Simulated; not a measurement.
# GaH₃ (triplet): correlated methods under varied settings

Aim: run GaH₃ (triplet) at one geometry under a spread of methods and options, and see what each costs and gives.

Computed with an electronic-structure code, Gaussian basis. Level: the settings change from run to run.

11 further runs of the same task are left out: 7 that didn't finish, 4 set aside as unsound or not needed.

### Step 1. What is computed

The geometry is a PBE0/def2-TZVP stationary point (not a proven minimum) of the parent state, kept for this charge and spin. No spin-orbit coupling is included. The filled d shell of Ga may be among the frozen orbitals whatever the setting's name suggests; the logs give the count.

4 atoms, charge 0, spin multiplicity 3.

Atoms are counted from 1 here; the program's logs count them from 0.

Bond lengths: Ga1–H3 1.532 Å, Ga1–H4 1.532 Å. Angles: H3–Ga1–H4 170.9°.

### Step 2. HF/cc-pVDZ

File in.yaml:

```yaml
crystal:
  periodic: [false, false, false]
  atoms:
    - {symbol: Ga, position_ang: [0.000000, 0.025333, 0.000000]}
    - {symbol: H, position_ang: [0.000000, -2.047258, 0.000000]}
    - {symbol: H, position_ang: [0.000000, 0.147438, -1.527170]}
    - {symbol: H, position_ang: [0.000000, 0.147438, 1.527170]}
basis:
  gaussian: {orbitals: cc-pVDZ, fitting: {mean_field: def2-universal-jkfit}}
magnetization: {spin_polarized: false, initial_magnetization: 2}
hamiltonian: {xc: hf}
output: {forces: true, orbitals: {seedname: orbitals}}
```

Command:

```
dft run in.yaml --threads 1 --pin off --events-out ev --progress --plain --max-ram 2393MiB
```

Output:

```text
Functional definition: HF
  name "HF"
  cite "Fock, Z. Phys. 61, 126 (1930) doi:10.1007/BF01340294"
  parent pbe
  exchange = exact_x
  correlation = 0
320 factors; integrals over basis functions are off by at most 5.1e-1 eV
mean field evaluation 1: about -52375.0507 eV, gradient 9.0e0 eV
mean field evaluation 2: about -52375.9830 eV, gradient 2.9e0 eV
mean field evaluation 4: about -52376.1015 eV, gradient 9.2e-2 eV
mean field evaluation 8: about -52375.1844 eV, gradient 4.8e0 eV
mean field evaluation 16: about -52374.7129 eV, gradient 4.7e0 eV
mean field -52376.10159848 eV, -1924.7862319473 hartree, gradient 7.6e-6 eV, S^2 2.000000; 0 other end points of the search recorded, 0 dependent functions left out
the calculation of the forces begins
reference -52376.10159848 eV, -1924.7862319473 hartree; 18, 16 occupied and 24, 26 virtual orbitals, 320 factors
Total energy: -52376.10159848 eV, -1924.7862319473 hartree
Atom 0 at     0.000000     0.025333     0.000000 Å, force    -0.000000     0.317004     0.000000 eV/Å
Atom 1 at     0.000000    -2.047258     0.000000 Å, force     0.000000    -0.288308     0.000000 eV/Å
Atom 2 at     0.000000     0.147438    -1.527170 Å, force     0.000000    -0.014348     0.029678 eV/Å
Atom 3 at     0.000000     0.147438     1.527170 Å, force    -0.000000    -0.014348    -0.029678 eV/Å
Dipole moment:    -0.000000    -0.175177     0.000000 e Å
```

It took 0.24 s on 1 thread of Arm Neoverse V2, shared host.

### Step 3. NEVPT4(SD)(4,4)/STO-3G

Changes to in.yaml since step 2:

```diff
@@ -8,5 +8,4 @@
 basis:
-  gaussian: {orbitals: cc-pVDZ, fitting: {mean_field: def2-universal-jkfit}}
+  gaussian: {orbitals: STO-3G}
 magnetization: {spin_polarized: false, initial_magnetization: 2}
-hamiltonian: {xc: hf}
-output: {forces: true, orbitals: {seedname: orbitals}}
+correlation: {method: fic_nevpt4_sd, electrons: outside_noble_gas, active_space: {window: {electrons: 4, orbitals: 4}}}
```

Same command.

Output (excerpt; [...] marks lines left out):

```text
Functional definition: HF
  name "HF"
  cite "Fock, Z. Phys. 61, 126 (1930) doi:10.1007/BF01340294"
  parent pbe
[...]
217 factors; integrals over basis functions are off by at most 5.3e-5 eV
[...]
mean field -51771.93716728 eV, -1902.5835986182 hartree, gradient 2.6e-6 eV, S^2 2.000000; 18 other end points of the search recorded, 0 dependent functions left out
reference -51771.93716728 eV, -1902.5835986182 hartree; 18, 16 occupied and 3, 5 virtual orbitals, 217 factors
state -51772.92207964 eV, -1902.6197934798 hartree
state -51772.92207964 eV, -1902.6197934798 hartree; corrected -51774.07006527 eV, -1902.6619811735 hartree
Total energy: -51774.07006527 eV, -1902.6619811735 hartree
```

Run time: 0.93 s. Hardware: 1 thread of Arm Neoverse V2, shared host.

From the report: 18 determinants; active occupations 1.89, 1.00, 1.00, 0.11.

### Step 4. BCCD on UHF/aug-cc-pVDZ

File in.yaml:

```yaml
crystal:
  periodic: [false, false, false]
  atoms:
    - {symbol: Ga, position_ang: [0.000000, 0.025333, 0.000000]}
    - {symbol: H, position_ang: [0.000000, -2.047258, 0.000000]}
    - {symbol: H, position_ang: [0.000000, 0.147438, -1.527170]}
    - {symbol: H, position_ang: [0.000000, 0.147438, 1.527170]}
basis:
  gaussian: {orbitals: aug-cc-pVDZ}
magnetization: {spin_polarized: true, initial_magnetization: 2}
correlation: {method: bccd, electrons: outside_noble_gas}
output: {forces: true}
```

Launched as before.

Output (excerpt; [...] marks lines left out):

```text
Functional definition: HF
  name "HF"
  cite "Fock, Z. Phys. 61, 126 (1930) doi:10.1007/BF01340294"
  parent pbe
[...]
659 factors; integrals over basis functions are off by at most 6.4e-4 eV
[...]
mean field -52376.23044991 eV, -1924.7909671500 hartree, gradient 2.9e-6 eV, S^2 2.015602; 3 other end points of the search recorded, 0 dependent functions left out
determinant -52376.23044991 eV, -1924.7909671500 hartree, with singles and doubles -52378.58170012 eV, -1924.8773740015 hartree
determinant -52374.86159868 eV, -1924.7406627952 hartree, with singles and doubles -52377.17980932 eV, -1924.8258554650 hartree
14 core orbitals not correlated: weight in the atoms' cores, before any rotation towards them, 0.998 or more for the frozen orbitals, at most 0.002 for the correlated occupied ones
reference -52376.23044991 eV, -1924.7909671500 hartree; 4, 2 occupied and 45, 47 virtual orbitals, 659 factors
second order -1.75564953 eV of doubles, -0.00000000 eV of singles
cycle   1  -2.33731053 eV  change   -1.1e-1 eV  update   1.5e-2
[...]
cycle  12  -2.34290900 eV  change    1.9e-9 eV  update   3.7e-7
[...]
Total energy: -52378.57335890 eV, -1924.8770674676 hartree
Atom 0 at     0.000000     0.025333     0.000000 Å, force     0.000000     0.003447     0.000000 eV/Å
Atom 1 at     0.000000    -2.047258     0.000000 Å, force    -0.000000    -0.005012    -0.000000 eV/Å
Atom 2 at     0.000000     0.147438    -1.527170 Å, force    -0.000000     0.000782    -0.309534 eV/Å
Atom 3 at     0.000000     0.147438     1.527170 Å, force    -0.000000     0.000782     0.309534 eV/Å
Dipole moment:     0.000000    -0.118142     0.000000 e Å
```

Wall time 6.5 s (1 thread of Arm Neoverse V2, shared host); peak memory 0.28 GiB.

From the report: ⟨S²⟩ of the determinant 2.016 (pure triplet: 2.00); correlation -2.3429 eV; largest double amplitude 0.04.

### Step 5. MP2 on UHF/aug-cc-pVDZ

Changes to in.yaml since step 4:

```diff
@@ -10,3 +10,3 @@
 magnetization: {spin_polarized: true, initial_magnetization: 2}
-correlation: {method: bccd, electrons: outside_noble_gas}
-output: {forces: true}
+correlation: {method: mp2, electrons: outside_noble_gas}
+accuracy: high
```

Same command.

Output:

```text
Functional definition: HF
  name "HF"
  cite "Fock, Z. Phys. 61, 126 (1930) doi:10.1007/BF01340294"
  parent pbe
  exchange = exact_x
  correlation = 0
1246 factors; integrals over basis functions are off by at most 4.4e-9 eV
mean field evaluation 1: about -52375.1587 eV, gradient 7.4e0 eV
mean field evaluation 2: about -52375.1692 eV, gradient 7.4e0 eV
mean field evaluation 4: about -52376.2025 eV, gradient 9.4e-1 eV
mean field evaluation 8: about -52376.2304 eV, gradient 6.4e-2 eV
mean field evaluation 16: about -52376.2305 eV, gradient 1.1e-8 eV
mean field -52376.23052751 eV, -1924.7909700020 hartree, gradient 1.1e-8 eV, S^2 2.015602; 2 other end points of the search recorded, 0 dependent functions left out
14 core orbitals not correlated: weight in the atoms' cores, before any rotation towards them, 0.998 or more for the frozen orbitals, at most 0.002 for the correlated occupied ones
reference -52376.23052751 eV, -1924.7909700020 hartree; 4, 2 occupied and 45, 47 virtual orbitals, 1246 factors
second order -1.75565719 eV of doubles, -0.00000000 eV of singles
Total energy: -52377.98618470 eV, -1924.8554892137 hartree
```

Run time: 1.7 s. Hardware: 1 thread of Arm Neoverse V2, shared host.

From the report: ⟨S²⟩ of the determinant 2.016 (pure triplet: 2.00).

### Step 6. MP2 on UHF/STO-3G

Changes to in.yaml since step 5:

```diff
@@ -8,5 +8,4 @@
 basis:
-  gaussian: {orbitals: aug-cc-pVDZ}
+  gaussian: {orbitals: STO-3G}
 magnetization: {spin_polarized: true, initial_magnetization: 2}
-correlation: {method: mp2, electrons: outside_noble_gas}
-accuracy: high
+correlation: {method: mp2, electrons: valence}
```

Same command.

Output (excerpt; [...] marks lines left out):

```text
Functional definition: HF
  name "HF"
  cite "Fock, Z. Phys. 61, 126 (1930) doi:10.1007/BF01340294"
  parent pbe
[...]
217 factors; integrals over basis functions are off by at most 5.3e-5 eV
[...]
mean field -51772.27895852 eV, -1902.5961592145 hartree, gradient 1.5e-6 eV, S^2 2.301599; 23 other end points of the search recorded, 0 dependent functions left out
9 core orbitals not correlated: weight in the atoms' cores, before any rotation towards them, 0.999 or more for the frozen orbitals, at most 0.001 for the correlated occupied ones
reference -51772.27895852 eV, -1902.5961592145 hartree; 9, 7 occupied and 3, 5 virtual orbitals, 217 factors
second order -0.90324913 eV of doubles, -0.00000000 eV of singles
Total energy: -51773.18220765 eV, -1902.6293530077 hartree
```

Wall time 0.84 s (1 thread of Arm Neoverse V2, shared host).

From the report: ⟨S²⟩ of the determinant 2.302 (pure triplet: 2.00).

### Step 7. MP2 on UHF/aug-cc-pVDZ

Changes to in.yaml since step 6:

```diff
@@ -8,4 +8,5 @@
 basis:
-  gaussian: {orbitals: STO-3G}
+  gaussian: {orbitals: aug-cc-pVDZ}
 magnetization: {spin_polarized: true, initial_magnetization: 2}
-correlation: {method: mp2, electrons: valence}
+correlation: {method: mp2, electrons: outside_noble_gas}
+scf: {lower_state_search: off}
```

The command is unchanged.

Output (excerpt; [...] marks lines left out):

```text
Functional definition: HF
  name "HF"
  cite "Fock, Z. Phys. 61, 126 (1930) doi:10.1007/BF01340294"
  parent pbe
[...]
659 factors; integrals over basis functions are off by at most 6.4e-4 eV
[...]
mean field -52376.23044991 eV, -1924.7909671500 hartree, gradient 2.9e-6 eV, S^2 2.015602; 0 other end points of the search recorded, 0 dependent functions left out
14 core orbitals not correlated: weight in the atoms' cores, before any rotation towards them, 0.998 or more for the frozen orbitals, at most 0.002 for the correlated occupied ones
reference -52376.23044991 eV, -1924.7909671500 hartree; 4, 2 occupied and 45, 47 virtual orbitals, 659 factors
second order -1.75564953 eV of doubles, -0.00000000 eV of singles
Total energy: -52377.98609944 eV, -1924.8554860802 hartree
Checks for a lower state left out: stability, starts, cluster_reference, orbital_swaps, neighbouring_geometries, increment
```

Run time: 0.6 s. Hardware: 1 thread of Arm Neoverse V2, shared host.

From the report: ⟨S²⟩ of the determinant 2.016 (pure triplet: 2.00).

### Step 8. HF/aug-cc-pVDZ

File in.yaml:

```yaml
crystal:
  periodic: [false, false, false]
  atoms:
    - {symbol: Ga, position_ang: [0.000000, 0.025333, 0.000000]}
    - {symbol: H, position_ang: [0.000000, -2.047258, 0.000000]}
    - {symbol: H, position_ang: [0.000000, 0.147438, -1.527170]}
    - {symbol: H, position_ang: [0.000000, 0.147438, 1.527170]}
basis:
  gaussian: {orbitals: aug-cc-pVDZ, fitting: {mean_field: def2-universal-jkfit}}
magnetization: {spin_polarized: false, initial_magnetization: 2}
hamiltonian: {xc: hf, pseudopotentials: {relativity: none}}
scf: {lower_state_search: light}
output: {orbitals: {seedname: orbitals}}
```

Same command.

Output:

```text
Functional definition: HF
  name "HF"
  cite "Fock, Z. Phys. 61, 126 (1930) doi:10.1007/BF01340294"
  parent pbe
  exchange = exact_x
  correlation = 0
320 factors; integrals over basis functions are off by at most 5.1e-1 eV
mean field evaluation 1: about -52374.9621 eV, gradient 9.1e0 eV
mean field evaluation 2: about -52376.0164 eV, gradient 3.1e0 eV
mean field evaluation 4: about -52376.1490 eV, gradient 1.6e-1 eV
mean field evaluation 8: about -52375.2529 eV, gradient 1.2e1 eV
mean field evaluation 16: about -52375.5053 eV, gradient 2.1e0 eV
mean field evaluation 32: about -52374.3813 eV, gradient 5.4e0 eV
mean field -52376.14932882 eV, -1924.7879860051 hartree, gradient 1.8e-5 eV, S^2 2.000000; 0 other end points of the search recorded, 0 dependent functions left out
reference -52376.14932882 eV, -1924.7879860051 hartree; 18, 16 occupied and 45, 47 virtual orbitals, 320 factors
Total energy: -52376.14932882 eV, -1924.7879860051 hartree
```

Run time: 0.42 s. Hardware: 1 thread of Arm Neoverse V2, shared host.

### Step 9. CASCI(6,4)/6-31G

File in.yaml:

```yaml
crystal:
  periodic: [false, false, false]
  atoms:
    - {symbol: Ga, position_ang: [0.000000, 0.025333, 0.000000]}
    - {symbol: H, position_ang: [0.000000, -2.047258, 0.000000]}
    - {symbol: H, position_ang: [0.000000, 0.147438, -1.527170]}
    - {symbol: H, position_ang: [0.000000, 0.147438, 1.527170]}
basis:
  gaussian: {orbitals: 6-31G}
magnetization: {spin_polarized: false, initial_magnetization: 2}
correlation: {active_space: {window: {electrons: 6, orbitals: 4}, fixed_orbitals: true, states: [{multiplicity: 3, weights: [0.5, 0.5, 1]}], root: 0}}
output: {forces: true}
```

Launched as before.

Output (excerpt; [...] marks lines left out):

```text
Functional definition: HF
  name "HF"
  cite "Fock, Z. Phys. 61, 126 (1930) doi:10.1007/BF01340294"
  parent pbe
[...]
593 factors; integrals over basis functions are off by at most 2.4e-7 eV
[...]
mean field -52367.85301649 eV, -1924.4831021503 hartree, gradient 1.4e-6 eV, S^2 2.000000; 2 other end points of the search recorded, 0 dependent functions left out
reference -52367.85301649 eV, -1924.4831021503 hartree; 18, 16 occupied and 17, 19 virtual orbitals, 593 factors
state -52367.85301649 eV, -1924.4831021503 hartree
state -52360.18157107 eV, -1924.2011817310 hartree
state -52360.07162696 eV, -1924.1971413594 hartree
[...]
Total energy: -52367.85301649 eV, -1924.4831021503 hartree
Atom 0 at     0.000000     0.025333     0.000000 Å, force    -0.000000     0.514308    -0.000000 eV/Å
Atom 1 at     0.000000    -2.047258     0.000000 Å, force     0.000000    -0.451902     0.000000 eV/Å
Atom 2 at     0.000000     0.147438    -1.527170 Å, force    -0.000000    -0.031203    -0.002803 eV/Å
Atom 3 at     0.000000     0.147438     1.527170 Å, force    -0.000000    -0.031203     0.002803 eV/Å
Dipole moment:     0.000000    -0.165513    -0.000000 e Å
```

Run time: 0.69 s. Hardware: 1 thread of Arm Neoverse V2, shared host.

From the report: 4 determinants; active occupations (of the averaged states) 2.00, 1.50, 1.25, 1.25. With so small a space the active step adds no correlation: the energy is the mean field's.

### Step 10. CCSDT(Q)/B/STO-3G

File in.yaml:

```yaml
crystal:
  periodic: [false, false, false]
  atoms:
    - {symbol: Ga, position_ang: [0.000000, 0.025333, 0.000000]}
    - {symbol: H, position_ang: [0.000000, -2.047258, 0.000000]}
    - {symbol: H, position_ang: [0.000000, 0.147438, -1.527170]}
    - {symbol: H, position_ang: [0.000000, 0.147438, 1.527170]}
basis:
  gaussian: {orbitals: STO-3G}
magnetization: {spin_polarized: true, initial_magnetization: 2}
hamiltonian: {xc: {name: PBE0}}
correlation: {method: ccsdt_q_b, electrons: valence, diis_vectors: 12}
accuracy: high
```

Launched as before.

Output (excerpt; [...] marks lines left out):

```text
Functional definition: PBE0
  name "PBE0"
  cite "Adamo & Barone, J. Chem. Phys. 110, 6158 (1999) doi:10.1063/1.478522"
  cite "Perdew, Burke & Ernzerhof, Phys. Rev. Lett. 77, 3865 (1996) doi:10.1103/PhysRevLett.77.3865"
  parent pbe
[...]
260 factors; integrals over basis functions are off by at most 5.9e-9 eV
[...]
mean field -51802.04443924 eV, -1903.6900204551 hartree, gradient 1.5e-8 eV, S^2 2.015957; 10 other end points of the search recorded, 0 dependent functions left out
9 core orbitals not correlated: weight in the atoms' cores, before any rotation towards them, 0.999 or more for the frozen orbitals, at most 0.001 for the correlated occupied ones
reference -51770.68448364 eV, -1902.5375633434 hartree; 9, 7 occupied and 3, 5 virtual orbitals, 260 factors
second order -1.51509186 eV of doubles, -0.59046480 eV of singles
cycle   1  -2.70754565 eV  change   -6.9e-1 eV  update   1.0e-1
[...]
cycle  56  -3.46904013 eV  change   2.7e-10 eV  update  2.0e-10
perturbative correction 0.00070694 eV, 0.0000259794 hartree
WARN: these amplitudes may be one of several solutions (largest doubles amplitude 0.12, level shift 1.11 eV)
Total energy: -51774.15281683 eV, -1902.6650222373 hartree
```

It took 13 s on 1 thread of Arm Neoverse V2, shared host.

From the report: ⟨S²⟩ of the determinant 2.016 (pure triplet: 2.00); correlation -3.4683 eV; T1 0.121; largest double amplitude 0.12. The orbitals are Kohn-Sham ones, so correlation energy and T1 don't compare with those on Hartree-Fock orbitals. The report flags that the cluster equations may have other roots.

### Step 11. The runs in one table

Where basis and cores are those of an earlier UCCSDT(Q)/aug-cc-pVDZ run (-52378.6466 eV), and the state is the same kind, the miss against it is given. † marks a result that the program doubts.

```csv
level,correlated,functions,energy (eV),from UCCSDT(Q) (meV),time
HF/cc-pVDZ,,42,-52376.1016,,0.24 s
"NEVPT4(SD)(4,4)/STO-3G",outside noble gas,21,-51774.0701,,0.93 s
BCCD on UHF/aug-cc-pVDZ,outside noble gas,63,-52378.5734,73.3,6.5 s
MP2 on UHF/aug-cc-pVDZ,outside noble gas,63,-52377.9862,660.4,1.7 s
MP2 on UHF/STO-3G,valence,21,-51773.1822,,0.84 s
MP2 on UHF/aug-cc-pVDZ,outside noble gas,63,-52377.9861,660.5,0.6 s
HF/aug-cc-pVDZ,,63,-52376.1493,,0.42 s
"CASCI(6,4)/6-31G (lowest root of an average)",,35,-52367.8530,,0.69 s
CCSDT(Q)/B/STO-3G (on PBE0 orbitals) †,valence,21,-51774.1528,,13 s
```

### Step 12. Results

| quantity | value |
| --- | --- |
| runs | 9 |
| quickest | HF/cc-pVDZ, 0.24 s |
| slowest | CCSDT(Q)/B/STO-3G (on PBE0 orbitals) †, 13 s |

Total energies in different bases, with other cores or another treatment of relativity can't be set against each other. CCSDT(Q)/B/STO-3G (on PBE0 orbitals) † took 54 times as long as HF/cc-pVDZ; the jobs differ in more than the method. Among the correlated runs with a miss given, it spans +73 to +661 meV.
